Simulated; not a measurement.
The system is Cr3As.

```xyz
4
Lattice="0.0000 2.8873 2.8873 2.8873 0.0000 2.8873 2.8873 2.8873 0.0000" Properties=species:S:1:pos:R:3 pbc="T T T"
As    0.0000    0.0000    0.0000
Cr    2.8873    2.8873    2.8873
Cr    4.3309    4.3309    4.3309
Cr    1.4436    1.4436    1.4436
```

The cell comes from a database or a generator and needn't be the stable form of this composition.

```yaml
Program: an electronic-structure code
Task: single point
Functional: PBEsol
Potentials_or_basis: built-in PAW
Cutoff: "420 eV (not typed: the program's choice for these potentials)"
k_mesh: 8 × 8 × 8
Occupations: fermi-dirac, width 0.05 eV
Spin: collinear spin, ferromagnetic start
Starting_moments: "[0.0, 3.0, 3.0, 3.0] μB"
```

On this cell: pressure -3.9 GPa; largest force zero by symmetry; net moment -0.57 μB per cell; site moments As +0.03; Cr +1.34, -0.94 μB; band gap on the k mesh none (metal or under the smearing width).

The same run follows on a disturbed copy (atoms moved at random, drawn with an rms of 0.05 Å):

```
CELL_PARAMETERS angstrom
0.00000 2.88728 2.88728
2.88728 0.00000 2.88728
2.88728 2.88728 0.00000
ATOMIC_POSITIONS crystal
As 0.99987 0.00086 0.00821
Cr 0.49110 0.50660 0.50088
Cr 0.76001 0.75403 0.73457
Cr 0.25177 0.25469 0.24708
```

What changes?

The energy (extrapolated to zero smearing) moves by +5.4 meV/atom; pressure -3.6 GPa; largest force 0.619 eV/Å; net moment -0.57 μB per cell; site moments As +0.03; Cr +1.32, -0.92, -0.94 μB; band gap on the k mesh none (metal or under the smearing width).

Forces on the atoms (eV/Å):
```
As  -0.409 -0.305  0.317
Cr   0.024 -0.049 -0.041
Cr   0.461  0.274 -0.310
Cr  -0.076  0.080  0.034
```

Stress tensor (GPa, compression positive):
```
-3.69  0.27  0.07
 0.27 -3.46 -0.26
 0.07 -0.26 -3.59
```

Caveats: the PAW data sets come from PBE, with cores solved anew for the run's functional, which leaves a small shift of forces and pressure; the starting moments weren't kept.

Time and hardware: of two timed runs behind this (PBEsol single point; inputs of 4 atoms), the shorter took 9.3 s of wall time and the longer 1.8 min, on one thread of Intel Xeon at 2.3 GHz. Launch command: `dft run input.yaml --threads 1 --pin off --max-ram 3584MiB --backend cpu --events-out ev --progress --plain --runs-dir out`. The hosts were shared with other jobs. The program was a development build.
